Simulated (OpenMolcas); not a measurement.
# Re³⁺ among point charges: CASSCF and CASPT2 levels and susceptibility, part 2 of 2

How does a field of 4 point charges split the states of Re³⁺, and what χT follows?

OpenMolcas 26.06; ANO-RCC-VDZP, DKH2, active space 4 electrons in 5 orbitals (5d), orbitals: per spin and parity. Surroundings: 4 point charges of -2 e arranged as a tetrahedron (Td), 1.96 Å from the ion.

### Step 7. CASPT2: IPEA 0.25, imaginary shift 0.1 (closed shells correlated: 4f 5s 5p)

Input file a.inp:

```
>>> COPY JOB001 $Project.JobIph
&CASPT2
Multistate=5 1 2 3 4 5
NoMult
Frozen=23
IPEA=0.25
Imaginary=0.1
MaxIter=60
WThr=0.0 0.3 0.05
PrWF=0.5
NoMix
>>> COPY JOB002 $Project.JobIph
&CASPT2
Multistate=45 1 2 3 4 5 6 7 8 9 10 11 12 13 14 15 16 17 18 19 20 21 22
23 24 25 26 27 28 29 30 31 32 33 34 35 36 37 38 39 40 41 42 43 44 45
NoMult
Frozen=23
IPEA=0.25
Imaginary=0.1
MaxIter=60
WThr=0.0 0.3 0.05
PrWF=0.5
NoMix
>>> COPY JOB003 $Project.JobIph
&CASPT2
Multistate=50 1 2 3 4 5 6 7 8 9 10 11 12 13 14 15 16 17 18 19 20 21 22
23 24 25 26 27 28 29 30 31 32 33 34 35 36 37 38 39 40 41 42 43 44 45 46
47 48 49 50
NoMult
Frozen=23
IPEA=0.25
Imaginary=0.1
MaxIter=60
WThr=0.0 0.3 0.05
PrWF=0.5
NoMix
```

Output:

```text
Orbital specifications:
      -----------------------

      Symmetry species                           1
                                                 a
      Frozen orbitals                           23
      Inactive orbitals                         11
      Active orbitals                            5
      Secondary orbitals                        29
      Deleted orbitals                           0
      Number of basis functions                 68
Type of calculation                        SS-CASPT2
      Fock operator                              state-specific
      IPEA shift                                 0.25
      Real shift                                 0.00
      Imaginary shift                            0.10
      The input orbitals will be transformed to quasi-canonical
Reference energy:      -16681.3259279809
      E2 (Non-variational):      -0.7646400527
      Shift correction:          -0.0001295543
      E2 (Variational):          -0.7647696070
      Total energy:          -16682.0906975879
      Residual norm:              0.0000001496
      Reference weight:           0.92522
      Contributions to the CASPT2 correlation energy
      Active & Virtual Only:         -0.0214354163
      One Inactive Excited:          -0.1488105165
      Two Inactive Excited:          -0.5943941199
Reference energy:      -16681.3259279809
      E2 (Non-variational):      -0.7646468808
      Shift correction:          -0.0001302031
      E2 (Variational):          -0.7647770839
      Total energy:          -16682.0907050649
      Residual norm:              0.0000009893
      Reference weight:           0.92520
      Contributions to the CASPT2 correlation energy
      Active & Virtual Only:         -0.0214463668
      One Inactive Excited:          -0.1488076013
      Two Inactive Excited:          -0.5943929128
::    CASPT2 Root  1     Total energy: -16682.09069759
::    CASPT2 Root  2     Total energy: -16682.09070506
::    CASPT2 Root  3     Total energy: -16682.09071319
::    CASPT2 Root  4     Total energy: -16682.06839608
::    CASPT2 Root  5     Total energy: -16682.06841524
Orbital specifications:
      -----------------------

      Symmetry species                           1
                                                 a
      Frozen orbitals                           23
      Inactive orbitals                         11
      Active orbitals                            5
      Secondary orbitals                        29
      Deleted orbitals                           0
      Number of basis functions                 68
Type of calculation                        SS-CASPT2
      Fock operator                              state-specific
      IPEA shift                                 0.25
      Real shift                                 0.00
      Imaginary shift                            0.10
      The input orbitals will be transformed to quasi-canonical
Reference energy:      -16681.2699221677
      E2 (Non-variational):      -0.7659286221
      Shift correction:          -0.0001624236
      E2 (Variational):          -0.7660910456
      Total energy:          -16682.0360132133
      Residual norm:              0.0000002866
      Reference weight:           0.92347
      Contributions to the CASPT2 correlation energy
      Active & Virtual Only:         -0.0259104546
      One Inactive Excited:          -0.1444315600
      Two Inactive Excited:          -0.5955866074
Reference energy:      -16681.2699221677
      E2 (Non-variational):      -0.7661596323
      Shift correction:          -0.0001672105
      E2 (Variational):          -0.7663268428
      Total energy:          -16682.0362490105
      Residual norm:              0.0000003233
      Reference weight:           0.92325
      Contributions to the CASPT2 correlation energy
      Active & Virtual Only:         -0.0260392062
      One Inactive Excited:          -0.1444790758
      Two Inactive Excited:          -0.5956413503
::    CASPT2 Root  1     Total energy: -16682.03601321
::    CASPT2 Root  2     Total energy: -16682.03624901
::    CASPT2 Root  3     Total energy: -16682.03647043
::    CASPT2 Root  4     Total energy: -16682.02782684
::    CASPT2 Root  5     Total energy: -16682.02806091
::    CASPT2 Root  6     Total energy: -16682.02805410
::    CASPT2 Root  7     Total energy: -16682.02061047
::    CASPT2 Root  8     Total energy: -16682.01916741
::    CASPT2 Root  9     Total energy: -16682.02067676
::    CASPT2 Root 10     Total energy: -16682.01575394
::    CASPT2 Root 11     Total energy: -16682.01574729
::    CASPT2 Root 12     Total energy: -16682.01617154
::    CASPT2 Root 13     Total energy: -16682.01619492
::    CASPT2 Root 14     Total energy: -16682.01620554
::    CASPT2 Root 15     Total energy: -16682.01372270
::    CASPT2 Root 16     Total energy: -16682.01368932
::    CASPT2 Root 17     Total energy: -16682.01375497
::    CASPT2 Root 18     Total energy: -16682.00475887
::    CASPT2 Root 19     Total energy: -16682.00487751
::    CASPT2 Root 20     Total energy: -16682.00484867
::    CASPT2 Root 21     Total energy: -16682.00010466
::    CASPT2 Root 22     Total energy: -16682.00003570
::    CASPT2 Root 23     Total energy: -16682.00000612
::    CASPT2 Root 24     Total energy: -16681.99658632
::    CASPT2 Root 25     Total energy: -16681.99667839
::    CASPT2 Root 26     Total energy: -16681.99911357
::    CASPT2 Root 27     Total energy: -16681.98586427
::    CASPT2 Root 28     Total energy: -16681.98875132
::    CASPT2 Root 29     Total energy: -16681.98850672
::    CASPT2 Root 30     Total energy: -16681.98877045
Orbital specifications:
      -----------------------

      Symmetry species                           1
                                                 a
      Frozen orbitals                           23
      Inactive orbitals                         11
      Active orbitals                            5
      Secondary orbitals                        29
      Deleted orbitals                           0
      Number of basis functions                 68
Type of calculation                        SS-CASPT2
      Fock operator                              state-specific
      IPEA shift                                 0.25
      Real shift                                 0.00
      Imaginary shift                            0.10
      The input orbitals will be transformed to quasi-canonical
Reference energy:      -16681.2569895527
      E2 (Non-variational):      -0.7627684670
      Shift correction:          -0.0001192429
      E2 (Variational):          -0.7628877099
      Total energy:          -16682.0198772626
      Residual norm:              0.0000009116
      Reference weight:           0.92638
      Contributions to the CASPT2 correlation energy
      Active & Virtual Only:         -0.0247932211
      One Inactive Excited:          -0.1426034560
      Two Inactive Excited:          -0.5953717899
Reference energy:      -16681.2394521908
      E2 (Non-variational):      -0.7648424848
      Shift correction:          -0.0001282645
      E2 (Variational):          -0.7649707494
      Total energy:          -16682.0044229401
      Residual norm:              0.0000000854
      Reference weight:           0.92531
      Contributions to the CASPT2 correlation energy
      Active & Virtual Only:         -0.0240668705
      One Inactive Excited:          -0.1462420732
      Two Inactive Excited:          -0.5945335412
::    CASPT2 Root  1     Total energy: -16682.01987726
::    CASPT2 Root  2     Total energy: -16682.00442294
::    CASPT2 Root  3     Total energy: -16682.00562690
::    CASPT2 Root  4     Total energy: -16682.00557156
::    CASPT2 Root  5     Total energy: -16681.99152479
::    CASPT2 Root  6     Total energy: -16681.99133665
::    CASPT2 Root  7     Total energy: -16681.99126733
::    CASPT2 Root  8     Total energy: -16681.98794828
::    CASPT2 Root  9     Total energy: -16681.98809672
::    CASPT2 Root 10     Total energy: -16681.98670334
::    CASPT2 Root 11     Total energy: -16681.98046058
::    CASPT2 Root 12     Total energy: -16681.98066416
::    CASPT2 Root 13     Total energy: -16681.98022517
::    CASPT2 Root 14     Total energy: -16681.97556785
::    CASPT2 Root 15     Total energy: -16681.97632206
::    CASPT2 Root 16     Total energy: -16681.97658100
::    CASPT2 Root 17     Total energy: -16681.97632310
::    CASPT2 Root 18     Total energy: -16681.97007711
::    CASPT2 Root 19     Total energy: -16681.97117896
::    CASPT2 Root 20     Total energy: -16681.96920323
::    CASPT2 Root 21     Total energy: -16681.96181169
::    CASPT2 Root 22     Total energy: -16681.96203507
::    CASPT2 Root 23     Total energy: -16681.96945308
::    CASPT2 Root 24     Total energy: -16681.96946363
::    CASPT2 Root 25     Total energy: -16681.96931195
::    CASPT2 Root 26     Total energy: -16681.95797532
::    CASPT2 Root 27     Total energy: -16681.95788360
::    CASPT2 Root 28     Total energy: -16681.95256612
::    CASPT2 Root 29     Total energy: -16681.95031757
::    CASPT2 Root 30     Total energy: -16681.94477530
```

This run took 31 s in all on 1 thread of Arm Neoverse V1, shared host.

SS-CASPT2: lowest energy less the reference's lowest, -0.7648 hartree; reference weights 0.902 to 0.926.

States without spin-orbit coupling:

| state | degeneracy | E (cm-1) | free-ion L (%) |
| --- | --- | --- | --- |
| 5T2 | 3 | 0 | D (100) |
| 5E | 2 | 4894 | D (100) |
| 3T1 | 3 | 11953 | H (58) |
| 3T2 | 3 | 13766 | H (68) |
| 3T1 | 3 | 15485 | H (65) |
| 1A1 | 1 | 15545 | G (49) |
| 3T2 | 3 | 16354 | G (71) |
| 3E | 2 | 16451 | H (54) |
| 3T1 | 3 | 16896 | P (56) |
| 1T1 | 3 | 18765 | I (66) |
| 3T2 | 3 | 18848 | F (76) |
| 3T1 | 3 | 19897 | H (43) |
| 3A2 | 1 | 20102 | F (100) |
| 3E | 2 | 20647 | G (54) |
| 1T2 | 3 | 21800 | I (94) |
| 3T2 | 3 | 22393 | D (86) |
| 1E | 2 | 22536 | G (65) |
| 1A1 | 1 | 22826 | I (50) |
| 3A1 | 1 | 23010 | G (100) |
| 3T1 | 3 | 23641 | G (40) |
| 1T2 | 3 | 24198 | I (61) |
| 1T1 | 3 | 25085 | G (66) |
| 1A2 | 1 | 25270 | I (88) |
| 3E | 2 | 25975 | D (91) |

With spin-orbit coupling:

```csv
E (cm-1),Degeneracy,Label,2S+1
0,1,A1,5
2780,3,T1,5
4930,3,T2,5
5860,2,E,5
7000,3,T1,5
8000,3,T2,5
11140,1,A2,5
11460,3,T2,5
11470,2,E,5
11530,1,A1,5
11650,3,T1,5
13520,1,A1,3
16560,2,E,3
17020,3,T1,3
17460,3,T2,3
18300,1,A2,3
19090,3,T1,3
19250,1,A1,3
19410,3,T2,3
20380,3,T1,3
21190,2,E,3
21270,3,T2,3
22090,2,E,3
22300,3,T2,3
```

Powder χT (cm³ K/mol): 0.00 at 2 K, 0.00 at 5 K, 0.00 at 10 K, 0.01 at 20 K, 0.02 at 50 K, 0.04 at 100 K, 0.06 at 150 K, 0.08 at 200 K, 0.10 at 250 K, 0.12 at 300 K.

### Step 8. The methods side by side

A. CASSCF
B. SS-CASPT2, IPEA 0.25, imaginary shift 0.1 (closed shells correlated: 4f 5s 5p)

```
method  ground state  first state of that spin (cm-1)  first gap with spin-orbit (cm-1)  χT at 300 K
     A           5T2                          5E 4749                            2562.0         0.13
     B           5T2                          5E 4894                            2775.5         0.12
```

### Step 9. Outcome

The summary covers parts 1 to 2.

```
                                            quantity                                                                           value
                                              method  SS-CASPT2, IPEA 0.25, imaginary shift 0.1 (closed shells correlated: 4f 5s 5p)
                              spin-free ground state                                                 5T2, 3-fold in its orbital part
first state of the same spin within the active space                                                                 5E at 4890 cm⁻¹
                                        lowest level                                                                       1-fold A1
                                          next level                                                                     2775.5 cm⁻¹
                                         χT at 300 K                                                                  0.12 cm³ K/mol
                           effective moment at 300 K                                                                         0.98 μB
```

Cost by method:

| method | time of its own steps | time with the reference |
| --- | --- | --- |
| A. CASSCF | 29 s | 29 s |
| B. SS-CASPT2, IPEA 0.25, imaginary shift 0.1, +4f 5s 5p | 31 s | 61 s |

Times are of one thread on a shared host.

What this shows: The spin-free ground state (5T2) comes to 100 % from free-ion D terms and keeps the highest spin of the shell. χT at 300 K is 0.12, against 3.01 cm³ K/mol for the spin alone, so spin-orbit coupling lowers it. An active space of the d shell alone favours high spin; real ions in strong fields can be low spin. CASPT2 does not keep the components of a term degenerate, and the means are used. The field of point charges can differ much from that of real complexes. Point charges carry no covalency, so the field is a model and not that of real ligands.
